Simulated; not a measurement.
# Ni: response to strain

Aim: deform Ni (equal xy, yz and zx engineering shear strains of -1 %) and compute stress, forces and field gradients with LAPW, PAW and all-electron datasets made for the crystal.

Computed with an electronic-structure code (DFT LDA, scalar-relativistic, unless a step's input says otherwise).

**1. Starting point**

Symmetry: Fm-3m, No. 225, cubic system. Conventional cell: a = 3.536 Å, b = 3.536 Å, c = 3.536 Å, α = 90.00°, β = 90.00°, γ = 90.00°. Ni (site symmetry m-3m) has 12 Ni at 2.50 Å as nearest neighbours.

As a file:

```
Ni
1.0
     0.00000    1.76795    1.76795
     1.76795    0.00000    1.76795
     1.76795    1.76795    0.00000
Ni
1
Cartesian
  0.0000 0.0000 0.0000
```

**2. The deformed structure**

Space group Fm-3m before, R-3m after.

**3. Full-potential LAPW**

input.yaml

```yaml
crystal:
  lattice:
    - [-0.0176795, 1.75911025, 1.75911025]
    - [1.75911025, -0.0176795, 1.75911025]
    - [1.75911025, 1.75911025, -0.0176795]
  atoms:
    - { symbol: Ni, position: [0.0, 0.0, 0.0], spin: 1.5 }
magnetization:
  spin_polarized: true
kpoints:
  mp_grid: { grid: [20, 20, 20] }
  band_path:
    path:
      - [0.0, 0.0, 0.0]
      - [0.5, 0.5, 0.5]
      - [0.2525443832, 0.5, 0.7474556168]
      - [-0.2525443832, 0.2525443832, 0.5]
      - [0.0, 0.0, 0.5]
      - [0.0, 0.0, 0.0]
      - [-0.3762721916, 0.0, 0.3762721916]
      - [0.0, 0.3762721916, 0.6237278084]
      - [0.0, 0.5, 0.5]
    npoints: 5
scf:
  occupations: { method: fermi_dirac, width: 0.05 }
hamiltonian:
  xc: lda
  pseudopotentials: { kind: all_electron, lapw: { basis_error: 0.00025 } }
output:
  forces: true
  stress: true
  eigenvalues: true
```

Command:

```sh
dft run input.yaml --threads 1 --pin off --max-ram 3072MiB --backend cpu --events-out ev --progress --plain --runs-dir out
```

Log:

```text
LAPW: plane waves up to 9.710 Å⁻¹, error target 2.5e-4 eV per atom; small_component_spin mean_spin; Ni in spheres of 1.244 Å, 18 of its electrons in bands, Dirac shells []
Engine: dft
Pseudopotentials: kind: all_electron
Pseudopotential: Ni, LAPW, valence charge 18, Koelling and Harmon's equation, gaussian nucleus
Functional definition: SPW92
  exchange = slater_x
  correlation = pw_c
Crystal: 1 atoms, lattice volume = 11.051 Å³
Basis set: ecut = 359.2280040340609 eV, 169 PW (Γ), exchange–correlation at level 2
Bands: 14, of which v1, the nominal top of the filled ones, is band 9 counted from 1 (8 counted from 0)
Symmetry: 12 space group operations
Space group: R-3m (ITA 166), of the structure as read, at distance tolerance 2.2e-5 Å
Magnetic group: BNS 166.97 (UNI 1327), of the structure as read, at distance tolerance 2.2e-5 Å
k-points: 781 of 8000
Non-local potential: Ni, projectors of the file, none
Initial density: superposition of atomic densities (chi_scale 0.1, normalization cell)
Starting moments: Σ|m| = 1.5 μB on 1 of 1 site
Initial wavefunctions: plane waves of lowest kinetic energy (no species holds an atomic orbital)
Functional: x = slater, c = lda
iter 1 solved again at ethr=1.30e-5 eV; its pass at ethr=1.00e-1 eV (dr2=2.34e-3 eV) is discarded
SCF iter   1: F=—  HF=-41316.592187 eV  |F-HF|=—  |Δ(HF+E_count)|=         —  Δρ=4.13e-2 (↑4.00e-2 ↓4.13e-2)  dr2=2.33e-3  dr2_m=1.67e-1  M=0.680 μB ∫|m|=0.724 μB  β_m=0.30  ethr=1.30e-5  ⟨swp⟩=3.9  Hψ=178978  notcnv=0
Mixer restart at iter 1: flushing history
preconditioner: auto → none  [metal: Δε(μ)=0.002 eV  Ē_g=16.565 eV  σ=0.050 eV  W_gap=0.01  n_scr=0 (ndim 8)  ℏωp=35.3 eV  f_vac=0.000  D(μ)=1.87/eV (n_scr^D=26)]
SCF iter   2: F=—  HF=-41316.579122 eV  |F-HF|=—  |Δ(HF+E_count)|=   1.31e-2  Δρ=2.97e-2 (↑2.91e-2 ↓2.97e-2)  dr2=8.96e-4  dr2_m=8.73e-2  M=0.660 μB ∫|m|=0.710 μB  β_m=0.65  ethr=1.29e-5  ⟨swp⟩=2.0  Hψ=58516  notcnv=0
SCF iter   3: F=—  HF=-41316.572527 eV  |F-HF|=—  |Δ(HF+E_count)|=   6.59e-3  Δρ=2.19e-3 (↑2.19e-3 ↓1.59e-3)  dr2=6.54e-4  dr2_m=2.98e-5  M=0.618 μB ∫|m|=0.686 μB  β_m=0.47  ethr=4.98e-6  ⟨swp⟩=3.0  Hψ=69376  notcnv=0
iter 4 solved again at ethr=1.32e-7 eV; its pass at ethr=3.63e-6 eV (dr2=2.38e-5 eV) is discarded
SCF iter   4: F=—  HF=-41316.557470 eV  |F-HF|=—  |Δ(HF+E_count)|=         —  Δρ=1.07e-3 (↑7.75e-4 ↓1.07e-3)  dr2=2.38e-5  dr2_m=8.00e-5  M=0.627 μB ∫|m|=0.695 μB  β_m=0.49  ethr=1.32e-7  ⟨swp⟩=2.0  Hψ=102655  notcnv=0
the basis was enlarged: its passes take 1.2 MiB over the memory plan, 2 of 2 planned eigensolver slots
SCF iter   5: F=—  HF=-41316.557315 eV  |F-HF|=—  |Δ(HF+E_count)|=   1.55e-4  Δρ=1.42e-4 (↑7.47e-5 ↓1.42e-4)  dr2=1.37e-6  dr2_m=8.06e-7  M=0.627 μB ∫|m|=0.695 μB  β_m=0.71  ethr=1.32e-7  ⟨swp⟩=2.0  Hψ=58389  notcnv=0
SCF iter   6: F=—  HF=-41316.557319 eV  |F-HF|=—  |Δ(HF+E_count)|=   4.43e-6  Δρ=1.11e-5 (↑9.17e-6 ↓1.11e-5)  dr2=2.12e-9  dr2_m=9.39e-9  M=0.626 μB ∫|m|=0.694 μB  β_m=0.85  ethr=7.60e-9  ⟨swp⟩=2.5  Hψ=60121  notcnv=0
SCF iter   7: F=—  HF=-41316.557319 eV  |F-HF|=—  |Δ(HF+E_count)|=   1.10e-7  Δρ=5.69e-7 (↑5.69e-7 ↓5.58e-7)  dr2=4.48e-11  dr2_m=1.43e-11  M=0.626 μB ∫|m|=0.694 μB  β_m=0.88  ethr=1.18e-11  ⟨swp⟩=3.0  Hψ=65753  notcnv=0
SCF iter   8: F=-41316.557319 eV  HF=-41316.557319 eV  |F-HF|=2.18e-11  |Δ(HF+E_count)|=  2.69e-10  Δρ=1.79e-7 (↑1.56e-7 ↓1.79e-7)  dr2=1.02e-12  dr2_m=2.42e-12  M=0.626 μB ∫|m|=0.694 μB  ethr=1.00e-12  ⟨swp⟩=2.0  Hψ=58389  notcnv=0
SCF 1 converged in 8 iterations: F = -41316.557319 eV  dr2 = 1.02e-12
NSCF: frozen V_eff on 41 k-points
SCF converged after 8 iterations
Magnetization: 0.6263 μB (9.3131 up, 8.6869 down)
Absolute magnetization: 0.6944 μB (∫|ρ↑−ρ↓|)
Spin contamination: 0.0048 ħ² per cell (⟨S²⟩ above its minimum at these occupations)
Per-site moments (μB) at R_I (Å): [(0.6461908513350281, 1.243910177984761)]
Free energy (F): -41316.557319 eV
Harris-Foulkes:  -41316.557319 eV  (|F-HF|=2.18e-11)
Internal energy: -41316.542321 eV  (E = F + TS)
E sigma→0 (E₀):  -41316.549820 eV
Entropy (-TS):   -0.014998 eV (-14.998 meV/atom)
Fermi energy:    17.481243 eV
--- Per-component energies (eV) ---
  E_band       = -291.707323
  E_kinetic    = 41956.543474
  E_xc         = -1662.823298
  E_electrostatic = -81610.262497  (all electrons and nuclei)
  E_smearing   = -0.014998  (= −TS)
  E_closure    = 0.000000  (closes the sum)
  E_atoms      = -41308.350595  (free atoms, spherical and without spin; not in F)
  Σ components = -41316.557319   (vs F -41316.557319, Δ=0.00e0)
  Basis errors (estimates in eV, not in F): energy 5.9e-5 per atom: plane waves 4.8e-5 (2.4e-5 summed), levels above the bands 5.9e-201, relativity 2.1e-9, radial functions 1.2e-5, core shells 2.0e-10; eigenvalues (radial functions only) 1.9e-6; not estimated: angular momenta, meshes, grids; target (lapw.basis_error) 2.5e-4; muffin-tin radii Ni 1.244 Å
--- Forces (eV/Å), atoms counted from 1 ---
  atom   1  Ni    -0.00000000     0.00000000    -0.00000000
  max |Σ_I F_I| component: 2.21e-32 eV/Å
--- Stress (GPa, compression-positive) ---
      -19.468687       1.124591       1.124591
        1.124591     -19.468687       1.124591
        1.124591       1.124591     -19.468687
  P = ⅓ Tr σ = -19.4687 GPa (-194.687 kbar)
--- Band table (eV; the first three rows and the last of 1562) ---
  k-point 0 ↑: bands = ["-85.2803", "-45.9772", "-45.9622", "-45.9622", "8.4833", "15.0795", "15.0795", "15.1786", "16.2548", "16.2548", "40.8838", "44.3303", "44.3303", "45.1027"]
  k-point 1 ↑: bands = ["-85.2795", "-45.9787", "-45.9666", "-45.9629", "8.5796", "15.0594", "15.0995", "15.1961", "16.2461", "16.2462", "40.5326", "43.0968", "44.0812", "44.7682"]
  k-point 2 ↑: bands = ["-85.2772", "-45.9872", "-45.9754", "-45.9649", "8.8650", "14.9955", "15.1530", "15.2514", "16.2261", "16.2266", "38.9411", "42.0875", "43.5755", "44.2060"]
  k-point 780 ↓: bands = ["-84.4522", "-45.4312", "-45.2305", "-45.2305", "13.1227", "15.7030", "15.7030", "17.3250", "17.6545", "17.6545", "23.6142", "39.2175", "41.3845", "41.3845"]
```

Run time: 2.4 min. Hardware: 1 thread of Arm Neoverse V1, shared host; peak memory 1.3 GiB.

In short: pressure -19.47 GPa; no gap; spin moments Ni 0.65 μB.

**4. Frozen-core PAW**

input.yaml

```yaml
crystal:
  lattice:
    - [-0.0176795, 1.75911025, 1.75911025]
    - [1.75911025, -0.0176795, 1.75911025]
    - [1.75911025, 1.75911025, -0.0176795]
  atoms:
    - { symbol: Ni, position: [0.0, 0.0, 0.0], spin: 1.5 }
magnetization:
  spin_polarized: true
kpoints:
  mp_grid: { grid: [20, 20, 20] }
scf:
  occupations: { method: fermi_dirac, width: 0.05 }
hamiltonian:
  xc: lda
  pseudopotentials: { kind: paw }
output:
  forces: true
  stress: true
  eigenvalues: true
  efg: { contact_densities: true }
  write_density: true
  write_potential: true
  elf: true
  volumetric_format: npy
```

Command:

```sh
dft run input.yaml --threads 1 --pin off --max-ram 3072MiB --backend cpu --events-out ev --progress --plain --runs-dir out
```

Log:

```text
[... 1 set-up line as earlier in the session ...]
Pseudopotentials: kind: paw
Pseudopotential: Ni, paw, valence charge 18, recommended cutoff 420 eV (normal)
[... 3 set-up lines as earlier in the session ...]
Crystal: 1 atoms, lattice volume = 11.051 Å³
Basis set: ecut = 420 eV, 205 PW (Γ)
Bands: 14, of which v1, the nominal top of the filled ones, is band 9 counted from 1 (8 counted from 0)
[... 2 set-up lines as earlier in the session ...]
Magnetic group: BNS 166.97 (UNI 1327), of the structure as read, at distance tolerance 2.2e-5 Å
k-points: 781 of 8000
Non-local potential: Ni, projectors of the file, l = 0: 3, l = 1: 2, l = 2: 3, l = 3: 1
PAW form: soft (Blöchl's): semilocal exchange-correlation on the pseudo side does not see the compensation charge
PAW frozen core: Ni, regenerated for the run's functional, and the local potential with it (the file was generated under x = pbe(κ = 0.804, μ = 0.2195149727645171), c = pbe(β = 0.06672455060314922))
PAW one-centre angular grid: Ni, 590 points (default); XC on 64 Gauss nodes
[... 1 set-up line as earlier in the session ...]
Starting moments: Σ|m| = 1.5 μB on 1 of 1 site
Initial wavefunctions: pseudopotential atomic-orbital guess
[... 1 set-up line as earlier in the session ...]
SCF iter   1: F=—  HF=-5772.736876 eV  |F-HF|=—  |Δ(HF+E_count)|=         —  Δρ=1.21e-1 (↑1.21e-1 ↓3.24e-2)  dr2=9.68e-1  dr2_m=4.08e-1  M=0.895 μB ∫|m|=0.947 μB  β_m=0.30  ethr=3.10e-3  ⟨swp⟩=5.8  Hψ=115028  notcnv=0
Mixer restart at iter 1: flushing history
preconditioner: auto → none  [metal: Δε(μ)=0.002 eV  Ē_g=15.666 eV  σ=0.050 eV  W_gap=0.01  n_scr=0 (ndim 8)  ℏωp=35.3 eV  f_vac=0.000  D(μ)=1.30/eV (n_scr^D=14)]
SCF iter   2: F=—  HF=-5772.461153 eV  |F-HF|=—  |Δ(HF+E_count)|=   2.76e-1  Δρ=1.06e-1 (↑3.26e-2 ↓1.06e-1)  dr2=3.89e-1  dr2_m=4.39e-1  M=0.754 μB ∫|m|=0.805 μB  β_m=0.29  ethr=3.10e-3  ⟨swp⟩=2.9  Hψ=52531  notcnv=0  defer=542
SCF iter   3: F=—  HF=-5772.745704 eV  |F-HF|=—  |Δ(HF+E_count)|=   2.85e-1  Δρ=5.86e-2 (↑4.65e-2 ↓5.86e-2)  dr2=9.76e-3  dr2_m=2.77e-1  M=0.746 μB ∫|m|=0.802 μB  β_m=0.14  ethr=2.16e-3  ⟨swp⟩=2.6  Hψ=38508  notcnv=0  defer=552
SCF iter   4: F=—  HF=-5772.985017 eV  |F-HF|=—  |Δ(HF+E_count)|=   2.39e-1  Δρ=4.15e-2 (↑4.05e-2 ↓4.15e-2)  dr2=7.96e-4  dr2_m=1.69e-1  M=0.710 μB ∫|m|=0.769 μB  β_m=0.38  ethr=5.42e-5  ⟨swp⟩=2.5  Hψ=47145  notcnv=0  defer=631
SCF iter   5: F=—  HF=-5773.306846 eV  |F-HF|=—  |Δ(HF+E_count)|=   3.22e-1  Δρ=3.66e-3 (↑3.66e-3 ↓1.64e-3)  dr2=1.36e-3  dr2_m=2.77e-4  M=0.641 μB ∫|m|=0.707 μB  β_m=0.43  ethr=4.42e-6  ⟨swp⟩=2.8  Hψ=53026  notcnv=0  defer=638
SCF iter   6: F=—  HF=-5773.313758 eV  |F-HF|=—  |Δ(HF+E_count)|=   6.91e-3  Δρ=1.29e-3 (↑1.29e-3 ↓1.08e-3)  dr2=3.61e-4  dr2_m=5.87e-6  M=0.631 μB ∫|m|=0.698 μB  β_m=0.71  ethr=4.42e-6  ⟨swp⟩=1.0  Hψ=25916  notcnv=0  defer=638
SCF iter   7: F=—  HF=-5773.315696 eV  |F-HF|=—  |Δ(HF+E_count)|=   1.94e-3  Δρ=2.76e-3 (↑1.22e-3 ↓2.76e-3)  dr2=1.01e-3  dr2_m=7.04e-5  M=0.628 μB ∫|m|=0.695 μB  β_m=0.86  ethr=2.00e-6  ⟨swp⟩=1.0  Hψ=21868  notcnv=0  defer=635  recentre
SCF iter   8: F=—  HF=-5773.316132 eV  |F-HF|=—  |Δ(HF+E_count)|=   4.36e-4  Δρ=4.52e-4 (↑3.28e-4 ↓4.52e-4)  dr2=3.97e-5  dr2_m=5.98e-7  M=0.627 μB ∫|m|=0.695 μB  β_m=0.78  ethr=2.00e-6  ⟨swp⟩=2.0  Hψ=29506  notcnv=0  defer=636
SCF iter   9: F=—  HF=-5773.316193 eV  |F-HF|=—  |Δ(HF+E_count)|=   6.08e-5  Δρ=2.05e-5 (↑1.15e-5 ↓2.05e-5)  dr2=1.08e-8  dr2_m=1.75e-8  M=0.627 μB ∫|m|=0.694 μB  β_m=0.77  ethr=2.21e-7  ⟨swp⟩=2.1  Hψ=30444  notcnv=0  defer=651
SCF iter  10: F=—  HF=-5773.316193 eV  |F-HF|=—  |Δ(HF+E_count)|=   1.39e-7  Δρ=5.39e-6 (↑4.69e-6 ↓5.39e-6)  dr2=1.86e-9  dr2_m=8.40e-10  M=0.627 μB ∫|m|=0.694 μB  β_m=0.89  ethr=6.03e-11  ⟨swp⟩=2.1  Hψ=36280  notcnv=0  defer=651
SCF iter  11: F=-5773.316193 eV  HF=-5773.316193 eV  |F-HF|=5.73e-11  |Δ(HF+E_count)|=  2.25e-10  Δρ=1.41e-6 (↑3.16e-7 ↓1.41e-6)  dr2=5.21e-11  dr2_m=4.33e-11  M=0.627 μB ∫|m|=0.694 μB  ethr=1.03e-11  ⟨swp⟩=6.1  Hψ=113833  notcnv=0
SCF 1 converged in 11 iterations: F = -5773.316193 eV  dr2 = 5.21e-11
SCF converged after 11 iterations
Magnetization: 0.6265 μB (9.3133 up, 8.6867 down)
Absolute magnetization: 0.6947 μB (∫|ρ↑−ρ↓|, with the PAW one-centre terms)
Spin contamination: 0.0048 ħ² per cell (⟨S²⟩ above its minimum at these occupations)
Per-site moments (μB) at R_I (Å): [(0.6563586826187653, 1.0262259121293875)]
Free energy (F): -5773.316193 eV
Harris-Foulkes:  -5773.316193 eV  (|F-HF|=5.73e-11)
Internal energy: -5773.301154 eV  (E = F + TS)
E sigma→0 (E₀):  -5773.308673 eV
Entropy (-TS):   -0.015039 eV (-15.039 meV/atom)
Fermi energy:    17.355413 eV
--- Per-component energies (eV) ---
  E_band       = -294.002785
  E_kinetic    = 282.465045
  E_local      = -3464.751154  (includes V_loc(G=0)·N_el)
  E_nonlocal   = 638.471530
  E_hartree    = 1442.073382
  E_xc         = -84.362161
  E_vxc        = -109.203566  (∫ρ·V_xc dr)
  E_paw        = -1562.873667  (= ΣΔE_a)
  E_vpaw       = -525.131498  (= ΣTr[D̂ρ^β])
  E_aug_tail   = 0.000380  (compensation charges beyond the density's cutoff)
  E_ewald      = -3024.758629
  E_core_change = 0.434120  (= ΣΔE_core)
  E_smearing   = -0.015039  (= −TS)
  E_closure    = -0.000000  (closes the sum)
  Σ components = -5773.316193   (vs F -5773.316193, Δ=0.00e0)
--- Forces (eV/Å), atoms counted from 1 ---
  atom   1  Ni    -0.00000000    -0.00000000     0.00000000
  max |Σ_I F_I| component: 4.93e-32 eV/Å
--- Stress (GPa, compression-positive) ---
      -19.391477       1.128536       1.128536
        1.128536     -19.391477       1.128536
        1.128536       1.128536     -19.391477
  P = ⅓ Tr σ = -19.3915 GPa (-193.915 kbar)
--- PAW observables at the nuclei: V_zz in 10²¹ V/m², potentials from the cell's mean, atoms counted from 1 ---
  atom   1  Ni V_zz =    +0.078748   η = 0.0000   by run symmetry: allowed
            electrostatic potential = -3575.105650 V   contact ρ = 129699.377773 e/Å³   contact ρ_s (e/Å³): all electrons -1.266065, valence +0.670891
--- Band table (eV; the first three rows and the last of 1562) ---
  k-point 0 ↑: bands = ["-85.4116", "-46.1075", "-46.0921", "-46.0921", "8.3514", "14.9538", "14.9538", "15.0525", "16.1278", "16.1278", "40.7762", "44.2581", "44.2581", "45.0388"]
  k-point 1 ↑: bands = ["-85.4108", "-46.1091", "-46.0965", "-46.0928", "8.4477", "14.9337", "14.9738", "15.0700", "16.1191", "16.1192", "40.4242", "43.0081", "44.0046", "44.6905"]
  k-point 2 ↑: bands = ["-85.4086", "-46.1174", "-46.1054", "-46.0948", "8.7332", "14.8701", "15.0273", "15.1254", "16.0992", "16.0998", "38.8342", "41.9803", "43.4865", "44.1139"]
  k-point 780 ↓: bands = ["-84.5822", "-45.5601", "-45.3585", "-45.3585", "12.9951", "15.5780", "15.5780", "17.1987", "17.5279", "17.5279", "23.4816", "39.1103", "41.3249", "41.3249"]
```

It took 29 s on 1 thread of Arm Neoverse V1, shared host; peak memory 0.5 GiB.

Result: pressure -19.39 GPa; no gap; spin moments Ni 0.66 μB; Vzz Ni 0.08 (η = 0.00) (10²¹ V/m²).

The fields are shown in the conventional cell of this run's space group, carried over from its grid by interpolation.

Density in a lattice plane of the grid's cell (edges 2.51 and 6.06 Å, at 0.000 of the third edge), which holds Ni.

Values in e/Å³, 12 rows by 6 columns:
```
 8.97  3.11  0.48  0.26  0.48  3.11
 0.43  0.35  0.28  0.26  0.28  0.35
 0.25  0.29  0.44  0.63  0.44  0.29
 0.25  0.33  0.81  1.59  0.81  0.33
 0.20  0.25  0.45  0.66  0.45  0.25
 0.17  0.19  0.27  0.32  0.27  0.19
 0.20  0.25  0.45  0.66  0.45  0.25
 0.25  0.33  0.81  1.59  0.81  0.33
 0.25  0.29  0.44  0.63  0.44  0.29
 0.43  0.35  0.28  0.26  0.28  0.35
 8.97  3.11  0.48  0.26  0.48  3.11
60.56 14.93  0.98  0.31  0.98 14.93
```
Columns run along the first of these edges and rows up along the second, over one cell in 6 and 12 even steps from the bottom left corner. Atoms in the plane (fractional): Ni at (0.00, 0.00).

ELF in the same plane.

Values, 12 rows by 6 columns:
```
0.36 0.28 0.18 0.26 0.18 0.28
0.19 0.21 0.24 0.23 0.24 0.21
0.32 0.25 0.18 0.19 0.18 0.25
0.29 0.21 0.20 0.23 0.20 0.21
0.25 0.21 0.18 0.18 0.18 0.21
0.23 0.24 0.24 0.24 0.24 0.24
0.25 0.21 0.18 0.18 0.18 0.21
0.29 0.21 0.20 0.23 0.20 0.21
0.32 0.25 0.18 0.19 0.18 0.25
0.19 0.21 0.24 0.23 0.24 0.21
0.36 0.28 0.18 0.26 0.18 0.28
0.73 0.43 0.20 0.24 0.20 0.43
```
Columns run along the first of these edges and rows up along the second, over one cell in 6 and 12 even steps from the bottom left corner. Atoms in the plane (fractional): Ni at (0.00, 0.00).

Both are smooth fields of the valence electrons: close to the nuclei they are not physical.

Spin density (up less down) in a lattice plane of the grid's cell (edges 2.51 and 6.06 Å, at 0.000 of the third edge), which holds Ni.

Values in e/Å³, 12 rows by 6 columns:
```
 0.43  0.12  0.01 -0.01  0.01  0.12
 0.01  0.00 -0.01 -0.01 -0.01  0.00
-0.01 -0.01  0.00  0.01  0.00 -0.01
-0.01  0.00  0.03  0.07  0.03  0.00
-0.01  0.00  0.01  0.02  0.01  0.00
-0.01 -0.01 -0.01 -0.01 -0.01 -0.01
-0.01  0.00  0.01  0.02  0.01  0.00
-0.01  0.00  0.03  0.07  0.03  0.00
-0.01 -0.01  0.00  0.01  0.00 -0.01
 0.01  0.00 -0.01 -0.01 -0.01  0.00
 0.43  0.12  0.01 -0.01  0.01  0.12
 2.79  0.65  0.03 -0.01  0.03  0.65
```
Columns run along the first of these edges and rows up along the second, over one cell in 6 and 12 even steps from the bottom left corner. Atoms in the plane (fractional): Ni at (0.00, 0.00).

[end of part 1 of 2]
